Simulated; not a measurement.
# GeB4P: one candidate of a structure search, part 3 of 3

Aim: relax a trial structure of GeB4P and see where it ends.

DFT PBE, scalar-relativistic, plane waves, PAW.

### Step 6. Second relaxation, mesh chosen anew

input.yaml

```yaml
crystal:
  lattice:
    - [3.6303114297, 0.0, 0.0]
    - [0.0, 3.6303114297, 0.0]
    - [0.0, 0.0, 5.2930016051]
  atoms:
    - { symbol: Ge, position: [0.0, 0.0, 0.0] }
    - { symbol: B, position: [0.0, 0.0, 0.6411835966] }
    - { symbol: B, position: [0.5, 0.5, 0.1476301615] }
    - { symbol: B, position: [0.5, 0.5, 0.8523698385] }
    - { symbol: B, position: [0.0, 0.0, 0.3588164034] }
    - { symbol: P, position: [0.5, 0.5, 0.5] }
basis:
  ecutwfc: 420
kpoints:
  mp_grid: { grid: [10, 10, 8] }
hamiltonian:
  xc: pbe
scf:
  occupations: { method: gaussian, width: 0.1 }
output:
  forces: true
  stress: true
  eigenvalues: true
relax:
  adjacent_minimum: "off"
  f_tol: 0.01
  max_steps: 80
  cell: { stress_tol: 0.05 }
```

Launch:

```sh
dft run input.yaml --threads 1 --pin off --max-ram 2560MiB --backend cpu --events-out ev --progress --plain --runs-dir out
```

The log of the run:

```text
Warning: RAYON_NUM_THREADS=1 ignored (pool sized by the plan → 1); use --threads N
Engine: dft, aarch64-unknown-linux-gnu
Pseudopotentials: kind: paw
Pseudopotential: Ge, paw, valence charge 14, recommended cutoff 420 eV (normal), Ge.paw
Pseudopotential: B, paw, valence charge 3, recommended cutoff 420 eV (normal), B.paw
Pseudopotential: P, paw, valence charge 5, recommended cutoff 420 eV (normal), P.paw
Functional definition: PBE
  parameter kappa = 0.804
  parameter beta = 0.06672455060314922
  exchange = pbe_x(kappa = kappa, mu = beta*pi^2/3)
  correlation = pbe_c(beta = beta)
Crystal: 6 atoms, lattice volume = 69.757 Å³
Basis set: ecut = 420 eV, 1369 PW (Γ), exchange–correlation on 50×50×72 points (8 copies of the dense FFT grid, shifted against one another)
Bands: 22, of which v1, the nominal top of the filled ones, is band 16 counted from 1 (15 counted from 0)
Symmetry: 16 space group operations
Space group: P4/mmm (ITA 123), of the structure as read, at distance tolerance 4.1e-5 Å
k-points: 105 of 800
Non-local potential: Ge, projectors of the file, l = 0: 2, l = 1: 2, l = 2: 3, l = 3: 1
Non-local potential: B, projectors of the file, l = 0: 2, l = 1: 2, l = 2: 1
Non-local potential: P, projectors of the file, l = 0: 2, l = 1: 2, l = 2: 2
PAW form: soft (Blöchl's): semilocal exchange-correlation on the pseudo side does not see the compensation charge
PAW one-centre angular grid: Ge, 590 points (default); XC on 64 Gauss nodes
PAW one-centre angular grid: B, 110 points (default); XC on 64 Gauss nodes
PAW one-centre angular grid: P, 110 points (default); XC on 64 Gauss nodes
Initial density: superposition of atomic densities (neutral atoms: chi_scale 0, normalization atom), corrected by the library's trained network
Initial wavefunctions: pseudopotential atomic-orbital guess
Functional: x = pbe(κ = 0.804, μ = 0.2195149727645171), c = pbe(β = 0.06672455060314922)
SCF iter   1: F=—  HF=-5666.841487 eV  |F-HF|=—  |Δ(HF+E_count)|=         —  Δρ=6.87e-3  dr2=4.37e-2  ethr=1.77e-3  ⟨swp⟩=6.4  Hψ=12498  notcnv=0  defer=1
preconditioner: auto → Kerker (q_TF=auto, 2.383 Å⁻¹)  [metal: Δε(μ)=0.036 eV  Ē_g=9.063 eV  σ=0.100 eV  W_gap=0.20  n_scr=16 (ndim 8)  ℏωp=20.4 eV  f_vac=0.000  D(μ)=1.42/eV (n_scr^D=6)]
SCF iter   2: F=—  HF=-5666.832394 eV  |F-HF|=—  |Δ(HF+E_count)|=   9.09e-3  Δρ=3.59e-3  dr2=1.21e-2  ethr=1.41e-4  ⟨swp⟩=1.8  Hψ=3350  notcnv=0  defer=5
SCF iter   3: F=—  HF=-5666.829955 eV  |F-HF|=—  |Δ(HF+E_count)|=   2.44e-3  Δρ=7.89e-4  dr2=8.05e-4  ethr=3.90e-5  ⟨swp⟩=2.0  Hψ=2771  notcnv=0  defer=5
SCF iter   4: F=—  HF=-5666.829829 eV  |F-HF|=—  |Δ(HF+E_count)|=   1.26e-4  Δρ=1.93e-4  dr2=3.64e-5  ethr=2.60e-6  ⟨swp⟩=2.4  Hψ=3041  notcnv=0  defer=5
SCF iter   5: F=—  HF=-5666.829859 eV  |F-HF|=—  |Δ(HF+E_count)|=   2.99e-5  Δρ=1.01e-4  dr2=9.67e-6  ethr=1.18e-7  ⟨swp⟩=2.3  Hψ=3713  notcnv=0  defer=5
SCF iter   6: F=—  HF=-5666.829856 eV  |F-HF|=—  |Δ(HF+E_count)|=   2.63e-6  Δρ=3.12e-5  dr2=6.14e-7  ethr=3.12e-8  ⟨swp⟩=2.0  Hψ=3827  notcnv=0  defer=5
SCF iter   7: F=-5666.829856 eV  HF=-5666.829856 eV  |F-HF|=9.30e-9  |Δ(HF+E_count)|=   1.34e-7  Δρ=8.54e-6  dr2=4.19e-8  ethr=3.23e-10  ⟨swp⟩=9.8  Hψ=12030  notcnv=0
SCF 1 converged in 7 iterations: F = -5666.829856 eV  dr2 = 4.19e-8
relax step   1: F+E_penalty+E_count = -5666.82985587 eV  Δ(F+E_penalty+E_count) = +0.000e0 eV  max|allowed force component| = 3.094e-2 eV/Å  Δτ_max = 0.0000 Å  P = +0.056 GPa  Ω = 69.757 Å³  (7 SCF iters, dr2 threshold 1.00e-7 eV, accepted)
Crystal: 6 atoms, lattice volume = 70.036 Å³
Initial density: handed on by an earlier stage of this run
Initial wavefunctions: those handed on with the density
iter 1 solved again at ethr=6.40e-7 eV; its pass at ethr=3.10e-3 eV (dr2=1.98e-4 eV) is discarded
SCF iter   1: F=—  HF=-5666.829973 eV  |F-HF|=—  |Δ(HF+E_count)|=         —  Δρ=4.07e-4  dr2=1.87e-4  ethr=6.40e-7  ⟨swp⟩=2.4  Hψ=12908  notcnv=0
preconditioner: auto → Kerker (q_TF=auto, 2.382 Å⁻¹)  [metal: Δε(μ)=0.037 eV  Ē_g=9.043 eV  σ=0.100 eV  W_gap=0.21  n_scr=16 (ndim 8)  ℏωp=20.3 eV  f_vac=0.000  D(μ)=1.24/eV (n_scr^D=6)]
SCF iter   2: F=—  HF=-5666.829972 eV  |F-HF|=—  |Δ(HF+E_count)|=   1.28e-6  Δρ=1.93e-4  dr2=3.62e-5  ethr=6.04e-7  ⟨swp⟩=1.4  Hψ=2426  notcnv=0
SCF iter   3: F=—  HF=-5666.829965 eV  |F-HF|=—  |Δ(HF+E_count)|=   6.50e-6  Δρ=5.49e-5  dr2=2.45e-6  ethr=1.17e-7  ⟨swp⟩=2.1  Hψ=2853  notcnv=0
SCF iter   4: F=-5666.829966 eV  HF=-5666.829966 eV  |F-HF|=8.83e-8  |Δ(HF+E_count)|=   1.83e-7  Δρ=1.26e-5  dr2=1.52e-7  ethr=1.60e-9  ⟨swp⟩=7.1  Hψ=10606  notcnv=0
SCF 2 converged in 4 iterations: F = -5666.829966 eV  dr2 = 1.52e-7
relax step   2: F+E_penalty+E_count = -5666.82996552 eV  Δ(F+E_penalty+E_count) = -1.096e-4 eV  max|allowed force component| = 3.016e-2 eV/Å  Δτ_max = 0.0003 Å  P = -0.142 GPa  Ω = 70.036 Å³  energy of the carried Pulay correction = -2.713e-4 eV  (4 SCF iters, dr2 threshold 4.97e-7 eV, accepted)
Crystal: 6 atoms, lattice volume = 70.061 Å³
iter 1 solved again at ethr=3.49e-8 eV; its pass at ethr=3.10e-3 eV (dr2=1.08e-5 eV) is discarded
SCF iter   1: F=—  HF=-5666.830000 eV  |F-HF|=—  |Δ(HF+E_count)|=         —  Δρ=1.30e-4  dr2=1.29e-5  ethr=3.49e-8  ⟨swp⟩=2.8  Hψ=13167  notcnv=0
preconditioner: auto → Kerker (q_TF=auto, 2.382 Å⁻¹)  [metal: Δε(μ)=0.049 eV  Ē_g=9.043 eV  σ=0.100 eV  W_gap=0.27  n_scr=16 (ndim 8)  ℏωp=20.3 eV  f_vac=0.000  D(μ)=1.21/eV (n_scr^D=6)]
SCF iter   2: F=—  HF=-5666.830031 eV  |F-HF|=—  |Δ(HF+E_count)|=   3.10e-5  Δρ=7.31e-5  dr2=4.02e-6  ethr=3.49e-8  ⟨swp⟩=1.1  Hψ=2357  notcnv=0
SCF iter   3: F=-5666.830029 eV  HF=-5666.830029 eV  |F-HF|=1.36e-7  |Δ(HF+E_count)|=   1.29e-6  Δρ=1.23e-5  dr2=1.29e-7  ethr=1.57e-9  ⟨swp⟩=4.5  Hψ=10818  notcnv=0
SCF 3 converged in 3 iterations: F = -5666.830029 eV  dr2 = 1.29e-7
relax step   3: F+E_penalty+E_count = -5666.83002933 eV  Δ(F+E_penalty+E_count) = -6.381e-5 eV  max|allowed force component| = 2.509e-2 eV/Å  Δτ_max = 0.0004 Å  P = -0.079 GPa  Ω = 70.061 Å³  energy of the carried Pulay correction = -2.953e-4 eV  (3 SCF iters, dr2 threshold 4.87e-7 eV, accepted)
Crystal: 6 atoms, lattice volume = 70.037 Å³
iter 1 solved again at ethr=3.91e-8 eV; its pass at ethr=3.10e-3 eV (dr2=1.21e-5 eV) is discarded
SCF iter   1: F=—  HF=-5666.830052 eV  |F-HF|=—  |Δ(HF+E_count)|=         —  Δρ=1.28e-4  dr2=1.37e-5  ethr=3.91e-8  ⟨swp⟩=2.6  Hψ=12778  notcnv=0
preconditioner: auto → Kerker (q_TF=auto, 2.382 Å⁻¹)  [metal: Δε(μ)=0.054 eV  Ē_g=9.046 eV  σ=0.100 eV  W_gap=0.29  n_scr=16 (ndim 8)  ℏωp=20.3 eV  f_vac=0.000  D(μ)=1.18/eV (n_scr^D=6)]
SCF iter   2: F=—  HF=-5666.830082 eV  |F-HF|=—  |Δ(HF+E_count)|=   3.02e-5  Δρ=7.07e-5  dr2=4.23e-6  ethr=3.91e-8  ⟨swp⟩=1.0  Hψ=2330  notcnv=0
SCF iter   3: F=—  HF=-5666.830081 eV  |F-HF|=—  |Δ(HF+E_count)|=   1.65e-6  Δρ=1.23e-5  dr2=1.09e-7  ethr=1.37e-8  ⟨swp⟩=2.3  Hψ=3504  notcnv=0
SCF iter   4: F=-5666.830081 eV  HF=-5666.830081 eV  |F-HF|=1.07e-8  |Δ(HF+E_count)|=   6.84e-8  Δρ=5.50e-6  dr2=2.32e-8  ethr=2.88e-10  ⟨swp⟩=5.3  Hψ=9354  notcnv=0
SCF 4 converged in 4 iterations: F = -5666.830081 eV  dr2 = 2.32e-8
relax step   4: F+E_penalty+E_count = -5666.83008060 eV  Δ(F+E_penalty+E_count) = -5.127e-5 eV  max|allowed force component| = 9.551e-3 eV/Å  Δτ_max = 0.0004 Å  P = +0.007 GPa  Ω = 70.037 Å³  energy of the carried Pulay correction = -2.723e-4 eV  (4 SCF iters, dr2 threshold 8.94e-8 eV, accepted)
Initial wavefunctions: pseudopotential atomic-orbital guess (no wavefunctions were taken with the density)
iter 1 solved again at ethr=2.47e-7 eV; its pass at ethr=3.10e-3 eV (dr2=7.64e-5 eV) is discarded
SCF iter   1: F=—  HF=-5666.830179 eV  |F-HF|=—  |Δ(HF+E_count)|=         —  Δρ=1.72e-4  dr2=4.62e-7  ethr=2.47e-7  ⟨swp⟩=3.7  Hψ=18253  notcnv=0
preconditioner: auto → Kerker (q_TF=auto, 2.382 Å⁻¹)  [metal: Δε(μ)=0.055 eV  Ē_g=9.046 eV  σ=0.100 eV  W_gap=0.30  n_scr=16 (ndim 8)  ℏωp=20.3 eV  f_vac=0.000  D(μ)=1.18/eV (n_scr^D=6)]
SCF iter   2: F=—  HF=-5666.830311 eV  |F-HF|=—  |Δ(HF+E_count)|=   1.32e-4  Δρ=8.72e-5  dr2=1.22e-7  ethr=1.49e-9  ⟨swp⟩=2.1  Hψ=3254  notcnv=0
SCF iter   3: F=—  HF=-5666.830345 eV  |F-HF|=—  |Δ(HF+E_count)|=   3.41e-5  Δρ=1.62e-6  dr2=2.16e-9  ethr=3.93e-10  ⟨swp⟩=1.4  Hψ=2616  notcnv=0
SCF iter   4: F=—  HF=-5666.830345 eV  |F-HF|=—  |Δ(HF+E_count)|=  4.81e-10  Δρ=8.84e-7  dr2=5.36e-10  ethr=6.96e-12  ⟨swp⟩=2.0  Hψ=3935  notcnv=0
SCF iter   5: F=—  HF=-5666.830345 eV  |F-HF|=—  |Δ(HF+E_count)|=  5.57e-10  Δρ=3.71e-7  dr2=7.80e-11  ethr=1.73e-12  ⟨swp⟩=2.7  Hψ=3915  notcnv=0
SCF iter   6: F=-5666.830345 eV  HF=-5666.830345 eV  |F-HF|=7.28e-12  |Δ(HF+E_count)|=  9.09e-11  Δρ=1.08e-7  dr2=6.30e-12  ethr=1.00e-12  ⟨swp⟩=5.6  Hψ=9055  notcnv=0
SCF 5 converged in 6 iterations: F = -5666.830345 eV  dr2 = 6.30e-12
relax step   5: F+E_penalty+E_count = -5666.83034518 eV  Δ(F+E_penalty+E_count) = -2.646e-4 eV  max|allowed force component| = 9.411e-3 eV/Å  Δτ_max = 0.0000 Å  P = +0.011 GPa  Ω = 70.037 Å³  stress off target by 3.26e-2 GPa  SCF on the basis re-selected at this cell (its energy is not comparable with the rows above)  (6 SCF iters)
basis re-selected at this cell: Δ(F+E_penalty+E_count) = -2.646e-4 eV, ΔP = +0.004 GPa vs the last step (what re-selecting the basis moved, of the pressure what is left beyond the Pulay correction that the steps carried, after the strain that the cell walked since its last selection, with what the two solves' SCF thresholds leave and, on support functions, any second-order correction that the steps lacked; it is no measure of the basis error at this ecutwfc). This SCF's stress stands 3.26e-2 GPa from its target on what of the cell is left free (relax.cell.stress_tol is 5.00e-2 GPa) and its largest allowed force component is 9.41e-3 eV/Å (relax.f_tol is 1.00e-2 eV/Å): within both
SCF converged after 6 iterations
Free energy (F): -5666.830345 eV
Harris-Foulkes:  -5666.830345 eV  (|F-HF|=7.28e-12)
Internal energy: -5666.824431 eV  (E = F + TS)
E sigma→0 (E₀):  -5666.827388 eV
Entropy (-TS):   -0.005914 eV (-0.986 meV/atom)
Fermi energy:    9.435293 eV
--- Per-component energies (eV) ---
  E_band       = -102.967922
  E_kinetic    = 364.710985
  E_local      = -2751.180725  (includes V_loc(G=0)·N_el)
  E_nonlocal   = 502.294780
  E_hartree    = 1192.276572
  E_xc         = -260.970989
  E_vxc        = -271.966636  (∫ρ·V_xc dr)
  E_paw        = -2903.650975  (= ΣΔE_a)
  E_vpaw       = -331.379698  (= ΣTr[D̂ρ^β])
  E_aug_tail   = 0.000273  (compensation charges beyond the density's cutoff)
  E_ewald      = -1810.304352
  E_smearing   = -0.005914  (= −TS)
  E_closure    = -0.000000  (closes the sum)
  Σ components = -5666.830345   (vs F -5666.830345, Δ=0.00e0)
--- Forces (eV/Å), atoms counted from 1 ---
  atom   1  Ge     0.00000000    -0.00000000     0.00000000
  atom   2  B      0.00000000     0.00000000    -0.00247390
  atom   3  B      0.00000000     0.00000000     0.00941052
  atom   4  B     -0.00000000     0.00000000    -0.00941052
  atom   5  B     -0.00000000     0.00000000     0.00247390
  atom   6  P     -0.00000000     0.00000000     0.00000000
  max |Σ_I F_I| component: 4.34e-19 eV/Å
--- Stress (GPa, compression-positive) ---
        0.000939      -0.000000      -0.000000
       -0.000000       0.000939       0.000000
       -0.000000       0.000000       0.032569
  P = ⅓ Tr σ = 0.0115 GPa (0.115 kbar)
--- Band table (eV; the first three rows and the last of 105) ---
  k-point 0: bands = ["-16.1999", "-16.1882", "-16.1653", "-16.0718", "-16.0718", "-5.6303", "-1.9007", "-0.4865", "1.8137", "4.0681", "4.2618", "4.2618", "4.7219", "8.7787", "8.7787", "10.1155", "10.1155", "11.8301", "11.8301", "12.0674", "12.1238", "13.7239"]
  k-point 1: bands = ["-16.1999", "-16.1882", "-16.1653", "-16.0718", "-16.0718", "-5.5675", "-2.3737", "0.0781", "1.8550", "3.8605", "4.3401", "4.3401", "4.8180", "8.1209", "8.1209", "10.8811", "10.8811", "11.7624", "11.9226", "11.9226", "12.1452", "13.3094"]
  k-point 2: bands = ["-16.1999", "-16.1882", "-16.1651", "-16.0719", "-16.0719", "-5.3843", "-3.1072", "1.0609", "1.9849", "3.4982", "4.5713", "4.5713", "4.7945", "7.1904", "7.1904", "11.1082", "11.8768", "11.8768", "12.3753", "12.4340", "12.4340", "12.7090"]
  k-point 104: bands = ["-16.2018", "-16.1792", "-16.1577", "-16.0764", "-16.0764", "-2.8328", "-0.7988", "-0.2033", "0.0413", "2.7198", "2.7198", "3.1920", "3.1920", "3.7503", "4.8854", "10.2381", "11.9720", "13.0348", "13.0348", "13.1560", "13.1560", "13.9744"]
--- Relaxed structure (4 steps of the walk, 4 accepted, 1 SCFs on fresh bases) ---
  F+E_penalty+E_count = -5666.83034518 eV   max|allowed force component| = 9.411e-3 eV/Å   (the final SCF, on the basis selected at the relaxed cell)
  cell:  # Å, volume = 70.0374 Å³
    - [3.6395815542059755, -8.492282688686671e-35, 0.0]
    - [4.2461413443433353e-35, 3.6395815542059755, 0.0]
    - [0.0, 0.0, 5.28721831854381]
  atoms:
    - { symbol: Ge, position: [-2.4936906936055386e-35, 1.7554270014196887e-35, -6.827897497964333e-21] }
    - { symbol: B, position: [-2.271952546057789e-34, 3.2423159814711905e-35, 0.6413456780442011] }
    - { symbol: B, position: [0.49999999999999994, 0.49999999999999994, 0.14779806603421275] }
    - { symbol: B, position: [0.49999999999999994, 0.49999999999999994, 0.8522019339657874] }
    - { symbol: B, position: [-2.255373992970107e-34, -2.1871601547447474e-35, 0.358654321955799] }
    - { symbol: P, position: [0.49999999999999994, 0.49999999999999994, 0.5] }
```

Run time: 54 s. Hardware: 1 thread of Arm Neoverse V1, shared host; peak memory 0.42 GiB.

Relaxation path:

```csv
step,E - E(step 1) (eV/cell),largest force component (eV/Å),pressure (GPa),volume (Å³)
1,0.0000,0.0309,0.06,69.76
2,-0.0001,0.0302,-0.14,70.04
3,-0.0002,0.0251,-0.08,70.06
4,-0.0002,0.0096,0.01,70.04
5,-0.0005,0.0094,0.01,70.04
```

Step 1 is the start. Step 5 repeats the geometry before it on a plane-wave basis chosen anew for that cell, so its energy need not be comparable with the rows above.

|  | before | after | change |
| --- | --- | --- | --- |
| a (Å) | 3.630 | 3.640 | +0.3 % |
| b (Å) | 3.630 | 3.640 | +0.3 % |
| c (Å) | 5.293 | 5.287 | -0.1 % |
| volume (Å³/atom) | 11.63 | 11.67 | +0.4 % |
| shortest distance (Å) | 1.495 | 1.495 | 0.0 % |
| space group (0.01 Å) | P4/mmm | P4/mmm | same |

Forces and stress were held to the start's 16 operations: a distortion of lower symmetry was not tested.

### Step 7. Summary of results

This closing draws on all 3 parts. Changes of volume or cell count from the first structure of part 1.

| quantity | value |
| --- | --- |
| symmetry at the end (tolerance 0.05 Å) | space group P4/mmm (No. 123) |
| conventional cell | a = 3.640 Å, b = 3.640 Å, c = 5.287 Å, α = 90.00°, β = 90.00°, γ = 90.00° |
| volume | 11.67 Å³/atom |
| energy over the elements, black P | +1.25 eV/atom |
| gap on the mesh | none (metal) |

In words: The space group P4/mmm (No. 123) is kept, and the volume per atom grows by 23.3 % from the first guess. With a positive formation energy it can't be a ground state. No finished test with a distortion of lower symmetry is shown, so the end may be a saddle point. Where forces pass 15 eV/Å atoms stand far too close, the PAW spheres overlap strongly and those numbers are rough.
